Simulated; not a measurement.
# CH₇AlOSi: one molecule under many settings

How do the results and run time of CH₇AlOSi respond when the settings are drawn wide?

Method: the settings change from run to run; program: unnamed code, Gaussian basis.

1 further run of the same task is left out (it didn't finish).

## Step 1: The relaxed structure

The geometry comes from an earlier relaxation with PBE0-D4 in a triple-zeta def2 set; it is a stationary point, not always the lowest conformer.

SMILES `C[SiH2][O][AlH2]`, 11 atoms, charge 0, spin multiplicity 1.

Atoms are counted from 1 here; the program's logs count them from 0.

Bond lengths: C1–Si2 1.862 Å, C1–H5 1.093 Å, C1–H6 1.093 Å, C1–H7 1.094 Å, Si2–O3 1.628 Å, Si2–H8 1.491 Å, Si2–H9 1.490 Å, O3–Al4 1.679 Å, Al4–H10 1.580 Å, Al4–H11 1.580 Å. Angles: Si2–C1–H5 111.0°, Si2–C1–H6 111.0°, Si2–C1–H7 110.4°, H5–C1–H6 108.4°, H5–C1–H7 108.0°, H6–C1–H7 108.0°, C1–Si2–O3 110.6°, C1–Si2–H8 109.8°, C1–Si2–H9 109.9°, O3–Si2–H8 109.5°, O3–Si2–H9 109.1°, H8–Si2–H9 108.0°, Si2–O3–Al4 173.8°, O3–Al4–H10 118.4°, O3–Al4–H11 117.9°, H10–Al4–H11 123.7°.

## Step 2: wB97X-V/def2-TZVPP

Set apart from the defaults: atoms shaken by 0.15 Å.

The input, in.yaml:

```yaml
crystal:
  periodic: [false, false, false]
  atoms:
    - {symbol: C, position_ang: [-0.541728, 1.582483, 0.237312]}
    - {symbol: Si, position_ang: [-0.682386, 0.143773, -0.402462]}
    - {symbol: O, position_ang: [0.302247, -1.197300, 0.079373]}
    - {symbol: Al, position_ang: [1.412861, -1.851545, 0.288129]}
    - {symbol: H, position_ang: [-0.321100, 2.068322, 1.087406]}
    - {symbol: H, position_ang: [0.514835, 1.991208, -0.075621]}
    - {symbol: H, position_ang: [-1.318970, 2.514371, -0.192718]}
    - {symbol: H, position_ang: [-1.155389, -0.086874, -1.633921]}
    - {symbol: H, position_ang: [-2.216395, -0.176405, 0.343502]}
    - {symbol: H, position_ang: [2.500185, -2.185614, -1.264771]}
    - {symbol: H, position_ang: [1.688448, -2.768156, 1.340839]}
basis:
  gaussian: {orbitals: def2-TZVPP}
hamiltonian: {xc: {name: wB97X-V}}
output: {forces: true}
```

Command:

```bash
$ dft run in.yaml --threads 2 --pin off --events-out ev --progress --plain --max-ram 4352MiB
```

Standard output, shortened:

```text
Functional definition: wB97X-V
  name "wB97X-V"
  cite "Mardirossian & Head-Gordon, Phys. Chem. Chem. Phys. 16, 9904 (2014) doi:10.1039/C3CP54374A"
  cite "Becke, J. Chem. Phys. 107, 8554 (1997) doi:10.1063/1.475007"
  cite "Vydrov & Van Voorhis, J. Chem. Phys. 133, 244103 (2010) doi:10.1063/1.3521275"
[...]
      + integral(e_c_pw_opposite_spin*poly(b97_u_opposite, cos0, cos1)) + vv10(b, c)
1323 factors; their error is unknown
327 factors; integrals over basis functions are off by at most 1.9e-5 eV
[...]
mean field -17664.82804437 eV, -649.1704569802 hartree, gradient 5.9e-5 eV, S^2 0.000000; 0 other end points of the search recorded, 0 dependent functions left out
[...]
reference -17664.82804183 eV, -649.1704568866 hartree; 24, 24 occupied and 220, 220 virtual orbitals, 1323 factors
Total energy: -17664.82804183 eV, -649.1704568866 hartree
Atom 0 at    -0.541728     1.582483     0.237312 Å, force     2.353948    12.247908    -1.497816 eV/Å
Atom 1 at    -0.682386     0.143773    -0.402462 Å, force    -4.523830   -10.832347     2.416953 eV/Å
Atom 2 at     0.302247    -1.197300     0.079373 Å, force   -27.257710    19.021927    -5.485703 eV/Å
Atom 3 at     1.412861    -1.851545     0.288129 Å, force    27.444219   -15.958355     0.615241 eV/Å
Atom 4 at    -0.321100     2.068322     1.087406 Å, force    -0.223855     0.205262     4.539129 eV/Å
Atom 5 at     0.514835     1.991208    -0.075621 Å, force    -1.211875    -0.325723    -0.877919 eV/Å
Atom 6 at    -1.318970     2.514371    -0.192718 Å, force     2.063663    -3.220934     0.575494 eV/Å
Atom 7 at    -1.155389    -0.086874    -1.633921 Å, force    -0.166338    -0.068804    -3.623519 eV/Å
Atom 8 at    -2.216395    -0.176405     0.343502 Å, force     1.877104    -0.129146    -0.945841 eV/Å
Atom 9 at     2.500185    -2.185614    -1.264771 Å, force    -1.010136     0.658422     1.755391 eV/Å
Atom 10 at     1.688448    -2.768156     1.340839 Å, force     0.654809    -1.598209     2.528591 eV/Å
Dipole moment:    -0.020024     0.948918     0.172179 e Å
```

Run time: 43 s. Hardware: 2 threads of AMD EPYC, shared host; peak memory 0.82 GiB.

Largest force 33.688 eV/Å, dipole 4.63 D.

## Step 3: r2SCANh/STO-3G

Options: finite nuclei.

The input, in.yaml:

```yaml
crystal:
  periodic: [false, false, false]
  atoms:
    - {symbol: C, position_ang: [-0.476840, 1.797848, 0.213642]}
    - {symbol: Si, position_ang: [-0.936223, 0.076133, -0.325345]}
    - {symbol: O, position_ang: [0.273675, -0.965541, -0.007421]}
    - {symbol: Al, position_ang: [1.540586, -2.058132, 0.140100]}
    - {symbol: H, position_ang: [-0.269064, 1.829403, 1.285962]}
    - {symbol: H, position_ang: [0.408965, 2.152037, -0.319346]}
    - {symbol: H, position_ang: [-1.295531, 2.492720, 0.006952]}
    - {symbol: H, position_ang: [-1.230010, 0.066095, -1.786657]}
    - {symbol: H, position_ang: [-2.163166, -0.369431, 0.392899]}
    - {symbol: H, position_ang: [2.471255, -2.303190, -1.113502]}
    - {symbol: H, position_ang: [1.741751, -2.774842, 1.533416]}
basis:
  gaussian: {orbitals: STO-3G, nuclear_model: gaussian}
hamiltonian: {xc: {name: r2SCANh}}
output: {forces: true}
```

Same command.

Standard output, shortened:

```text
Functional definition: r2SCANh
  name "r2SCANh"
  cite "Bursch, Neugebauer, Ehlert & Grimme, J. Chem. Phys. 156, 134105 (2022) doi:10.1063/5.0086040"
  cite "Furness, Kaplan, Ning, Perdew & Sun, J. Phys. Chem. Lett. 11, 8208 (2020) doi:10.1021/acs.jpclett.0c02405"
  cite "Furness, Kaplan, Ning, Perdew & Sun, J. Phys. Chem. Lett. 11, 9248 (2020) doi:10.1021/acs.jpclett.0c03077"
  parent r2scan
[...]
426 factors; integrals over basis functions are off by at most 3.5e-5 eV
[...]
mean field -17459.15249484 eV, -641.6120199468 hartree, gradient 1.9e-5 eV, S^2 0.000000; 0 other end points of the search recorded, 0 dependent functions left out
[...]
reference -17459.15250196 eV, -641.6120202085 hartree; 24, 24 occupied and 11, 11 virtual orbitals, 426 factors
Total energy: -17459.15250196 eV, -641.6120202085 hartree
[...]
Atom 1 at    -0.936223     0.076133    -0.325345 Å, force    -0.593581    -1.001341    -0.559303 eV/Å
Atom 2 at     0.273675    -0.965541    -0.007421 Å, force     1.490743    -1.268434     0.354374 eV/Å
Atom 3 at     1.540586    -2.058132     0.140100 Å, force    -0.399036     0.382386    -0.118192 eV/Å
Atom 4 at    -0.269064     1.829403     1.285962 Å, force     0.024816     0.084096    -0.015665 eV/Å
Atom 5 at     0.408965     2.152037    -0.319346 Å, force    -0.005168     0.067701     0.056558 eV/Å
Atom 6 at    -1.295531     2.492720     0.006952 Å, force     0.058107     0.030072     0.032609 eV/Å
Atom 7 at    -1.230010     0.066095    -1.786657 Å, force     0.065787     0.126816     0.841312 eV/Å
Atom 8 at    -2.163166    -0.369431     0.392899 Å, force     0.652184     0.360077    -0.441786 eV/Å
Atom 9 at     2.471255    -2.303190    -1.113502 Å, force    -0.990450     0.280506     1.279162 eV/Å
Atom 10 at     1.741751    -2.774842     1.533416 Å, force    -0.256863     0.781126    -1.437473 eV/Å
Dipole moment:     0.007824     0.043318     0.004514 e Å
```

It took 5.5 s on 2 threads of AMD EPYC, shared host.

Largest force 1.989 eV/Å, dipole 0.21 D.

## Step 4: CAM-B3LYP/STO-3G

This run has density fitting with cc-pVTZ-jkfit, the search for lower states set to light.

Changes to in.yaml since step 3:

```diff
@@ -15,4 +15,5 @@
 basis:
-  gaussian: {orbitals: STO-3G, nuclear_model: gaussian}
-hamiltonian: {xc: {name: r2SCANh}}
+  gaussian: {orbitals: STO-3G, fitting: {mean_field: cc-pVTZ-jkfit}}
+hamiltonian: {xc: {name: CAM-B3LYP}}
+scf: {lower_state_search: light}
 output: {forces: true}
```

Launched as before.

Standard output, shortened:

```text
Functional definition: CAM-B3LYP
  name "CAM-B3LYP"
  cite "Yanai, Tew & Handy, Chem. Phys. Lett. 393, 51 (2004) doi:10.1016/j.cplett.2004.06.011"
  cite "Iikura, Tsuneda, Yanai & Hirao, J. Chem. Phys. 115, 3540 (2001) doi:10.1063/1.1383587"
  cite "Becke, Phys. Rev. A 38, 3098 (1988) doi:10.1103/PhysRevA.38.3098"
  cite "Lee, Yang & Parr, Phys. Rev. B 37, 785 (1988) doi:10.1103/PhysRevB.37.785"
  cite "Vosko, Wilk & Nusair, Can. J. Phys. 58, 1200 (1980) doi:10.1139/p80-159"
[...]
  # Exact exchange under (alpha + beta erf(omega r))/r, Becke's under what is left of 1/r.
[...]
610 factors; integrals over basis functions are off by at most 8.8e-4 eV
610 factors; integrals over basis functions are off by at most 3.2e-7 eV
[...]
mean field -17459.15689197 eV, -641.6121815383 hartree, gradient 2.7e-5 eV, S^2 0.000000; 0 other end points of the search recorded, 0 dependent functions left out
[...]
Atom 1 at    -0.936223     0.076133    -0.325345 Å, force    -0.673167    -0.996261    -0.578616 eV/Å
Atom 2 at     0.273675    -0.965541    -0.007421 Å, force     1.525205    -1.311912     0.318497 eV/Å
Atom 3 at     1.540586    -2.058132     0.140100 Å, force    -0.420781     0.405351    -0.108196 eV/Å
Atom 4 at    -0.269064     1.829403     1.285962 Å, force     0.029120     0.079359     0.008797 eV/Å
Atom 5 at     0.408965     2.152037    -0.319346 Å, force     0.015465     0.071066     0.042430 eV/Å
Atom 6 at    -1.295531     2.492720     0.006952 Å, force     0.038386     0.043784     0.026982 eV/Å
Atom 7 at    -1.230010     0.066095    -1.786657 Å, force     0.105704     0.119419     0.985170 eV/Å
Atom 8 at    -2.163166    -0.369431     0.392899 Å, force     0.773865     0.397627    -0.507682 eV/Å
Atom 9 at     2.471255    -2.303190    -1.113502 Å, force    -1.054004     0.293400     1.370426 eV/Å
Atom 10 at     1.741751    -2.774842     1.533416 Å, force    -0.263417     0.823831    -1.536132 eV/Å
Dipole moment:     0.002698     0.038426    -0.000738 e Å
```

Wall time 3.5 s (2 threads of AMD EPYC, shared host).

Largest force 2.037 eV/Å, dipole 0.19 D.

## Step 5: B97M-V/6-31++G**

Changes to in.yaml since step 4:

```diff
@@ -15,5 +15,4 @@
 basis:
-  gaussian: {orbitals: STO-3G, fitting: {mean_field: cc-pVTZ-jkfit}}
-hamiltonian: {xc: {name: CAM-B3LYP}}
-scf: {lower_state_search: light}
+  gaussian: {orbitals: "6-31++G**"}
+hamiltonian: {xc: {name: B97M-V}}
 output: {forces: true}
```

The command is unchanged.

Standard output, shortened:

```text
Functional definition: B97M-V
  name "B97M-V"
  cite "Mardirossian & Head-Gordon, J. Chem. Phys. 142, 074111 (2015) doi:10.1063/1.4907719"
  cite "Becke, J. Chem. Phys. 107, 8554 (1997) doi:10.1063/1.475007"
  cite "Vydrov & Van Voorhis, J. Chem. Phys. 133, 244103 (2010) doi:10.1063/1.3521275"
  # Of w^i u^j: cxij and so on, Table III.
[...]
  gx(w, u) = cx00 + cx01*u + cx02*u^2 + (cx10 + cx11*u)*w
  gss(w, u) = css00 + css02*u^2 + css10*w + (css32*w^3 + css42*w^4)*u^2
  gos(w, u) = cos00 + cos01*u + cos03*u^3 + cos10*w + cos32*w^3*u^2
[...]
      + integral(e_c_pw_mod_opposite_spin*gos(b97_w_opposite, b97_u_opposite)) + vv10(b, c)
1248 factors; their error is unknown
[...]
mean field -17670.56612914 eV, -649.3813277061 hartree, gradient 1.6e-5 eV, S^2 0.000000; 0 other end points of the search recorded, 0 dependent functions left out
[...]
Atom 1 at    -0.936223     0.076133    -0.325345 Å, force    -0.273760     0.217006    -0.058262 eV/Å
Atom 2 at     0.273675    -0.965541    -0.007421 Å, force    -0.010628     0.027514     0.019911 eV/Å
Atom 3 at     1.540586    -2.058132     0.140100 Å, force     0.380678    -0.339733     0.057484 eV/Å
Atom 4 at    -0.269064     1.829403     1.285962 Å, force    -0.006604     0.027495    -0.080033 eV/Å
Atom 5 at     0.408965     2.152037    -0.319346 Å, force    -0.063676     0.001033     0.055989 eV/Å
Atom 6 at    -1.295531     2.492720     0.006952 Å, force     0.081110    -0.025180     0.029205 eV/Å
Atom 7 at    -1.230010     0.066095    -1.786657 Å, force    -0.016675     0.001007    -0.009634 eV/Å
Atom 8 at    -2.163166    -0.369431     0.392899 Å, force    -0.016287    -0.001095    -0.007991 eV/Å
Atom 9 at     2.471255    -2.303190    -1.113502 Å, force    -0.052847     0.014860     0.068566 eV/Å
Atom 10 at     1.741751    -2.774842     1.533416 Å, force    -0.011977     0.042540    -0.077907 eV/Å
Dipole moment:     0.088360     0.119995     0.048999 e Å
```

Run time: 26 s. Hardware: 2 threads of AMD EPYC, shared host; peak memory 0.25 GiB.

Largest force 0.513 eV/Å, dipole 0.75 D.

## Step 6: revPBE/aug-cc-pVDZ

Options: atoms shaken by 0.08 Å, D4 dispersion.

The input, in.yaml:

```yaml
crystal:
  periodic: [false, false, false]
  atoms:
    - {symbol: C, position_ang: [-0.435818, 1.846330, 0.232167]}
    - {symbol: Si, position_ang: [-1.056943, 0.118123, -0.346166]}
    - {symbol: O, position_ang: [0.319203, -0.943965, 0.042366]}
    - {symbol: Al, position_ang: [1.453312, -2.052908, 0.066365]}
    - {symbol: H, position_ang: [-0.308924, 1.841809, 1.333275]}
    - {symbol: H, position_ang: [0.405757, 2.135677, -0.403305]}
    - {symbol: H, position_ang: [-1.329420, 2.585347, -0.203018]}
    - {symbol: H, position_ang: [-1.312835, 0.089996, -1.747986]}
    - {symbol: H, position_ang: [-2.289889, -0.332856, 0.319151]}
    - {symbol: H, position_ang: [2.465353, -2.266121, -1.092705]}
    - {symbol: H, position_ang: [1.801290, -2.711472, 1.774068]}
basis:
  gaussian: {orbitals: aug-cc-pVDZ}
hamiltonian: {xc: {name: revPBE}, dispersion: d4}
```

Same command.

Standard output:

```text
Functional definition: revPBE
  name "revPBE"
  cite "Zhang & Yang, Phys. Rev. Lett. 80, 890 (1998) doi:10.1103/PhysRevLett.80.890"
  cite "Perdew, Burke & Ernzerhof, Phys. Rev. Lett. 77, 3865 (1996) doi:10.1103/PhysRevLett.77.3865"
  parameter kappa = 1.245
  parameter beta = 0.06672455060314922
  exchange = pbe_x(kappa = kappa, mu = beta*pi^2/3)
  correlation = pbe_c(beta = beta)
1514 factors; their error is unknown
mean field evaluation 1: about -17653.4892 eV, gradient 8.7e1 eV
mean field evaluation 2: about -17555.7958 eV, gradient 2.0e2 eV
mean field evaluation 4: about -17668.6670 eV, gradient 2.0e1 eV
mean field evaluation 8: about -17669.6744 eV, gradient 8.8e-2 eV
mean field evaluation 16: about -17669.6062 eV, gradient 7.8e-5 eV
mean field -17669.60615663 eV, -649.3460493670 hartree, gradient 7.8e-5 eV, S^2 0.000000; 0 other end points of the search recorded, 0 dependent functions left out
reference -17669.60627901 eV, -649.3460538643 hartree; 24, 24 occupied and 139, 139 virtual orbitals, 1514 factors
Total energy: -17670.21671126 eV, -649.3684868357 hartree
```

It took 12 s on 2 threads of AMD EPYC, shared host.

[end of part 1 of 2]
